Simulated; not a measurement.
Set up this calculation, as the native input.

| Quantity | Value |
| --- | --- |
| Task | band structure |
| Functional | LDA |
| Potentials or basis | built-in PAW |
| Cutoff | 420 eV (not typed: the program's choice for these potentials) |
| k mesh | 7 × 7 × 7 |
| Occupations | fermi-dirac, width 0.05 eV |
| Spin | spin-orbit coupling, no magnetisation |
| Path | [["G", "X", "M", "G", "Z", "R", "A", "Z"], ["X", "R"], ["M", "A"]] |
| Points for each segment of the path | 14 |

The system is BaTiO3.

```xyz
5
Lattice="3.9998 0.0000 0.0000 0.0000 3.9998 0.0000 0.0000 0.0000 4.0180" Properties=species:S:1:pos:R:3 pbc="T T T"
Ba    0.0000    0.0000    0.0000
Ti    1.9999    1.9999    1.9688
O     0.0000    1.9999    2.0773
O     1.9999    0.0000    2.0773
O     1.9999    1.9999    0.0763
```

These files were run (other wordings do the same):

input.yaml

```yaml
crystal:
  lattice:
    - [3.9998, 0.0, 0.0]
    - [0.0, 3.9998, 0.0]
    - [0.0, 0.0, 4.018]
  atoms:
    - { symbol: Ba, position: [0.0, 0.0, 0.0] }
    - { symbol: Ti, position: [0.5, 0.5, 0.49] }
    - { symbol: O, position: [0.0, 0.5, 0.517] }
    - { symbol: O, position: [0.5, 0.0, 0.517] }
    - { symbol: O, position: [0.5, 0.5, 0.019] }
hamiltonian:
  xc: lda
  pseudopotentials: { kind: paw_fr }
magnetization:
  noncollinear: true
  spin_orbit: true
kpoints:
  mp_grid: { grid: [7, 7, 7] }
  band_path:
    path:
      - [[0.0, 0.0, 0.0], [0.0, 0.5, 0.0], [0.5, 0.5, 0.0], [0.0, 0.0, 0.0], [0.0, 0.0, 0.5], [0.0, 0.5, 0.5], [0.5, 0.5, 0.5], [0.0, 0.0, 0.5]]
      - [[0.0, 0.5, 0.0], [0.0, 0.5, 0.5]]
      - [[0.5, 0.5, 0.0], [0.5, 0.5, 0.5]]
    npoints: 14
scf:
  occupations: { method: fermi_dirac, width: 0.05 }
  n_extra_bands: 12
output:
  forces: true
  stress: true
  eigenvalues: true
  fatbands: true
```

Potentials or basis: built-in PAW.

Run with:

```sh
$ dft run input.yaml --threads 2 --pin off --max-ram 5120MiB --backend cpu --events-out ev --progress --plain --runs-dir out
```

It gave:

- Pressure: -8.6 GPa
- Largest force: 0.429 eV/Å
- Band gap on the k mesh: 1.84 eV, indirect (least direct gap 1.95 eV)
- Band gap along the path: 1.75 eV, indirect (least direct gap 1.95 eV)

Caveat: the k mesh misses the band edges, so the gap on the mesh is wider than the one along the path; the pressure holds a Pulay correction of +0.7 GPa for the finite cutoff; the PAW data sets come from PBE, with cores solved anew for the run's functional, which leaves a small shift of forces and pressure.

Wall time 99 s on 2 threads of Arm Neoverse V1, with other jobs on the host, peak memory 0.73 GiB.
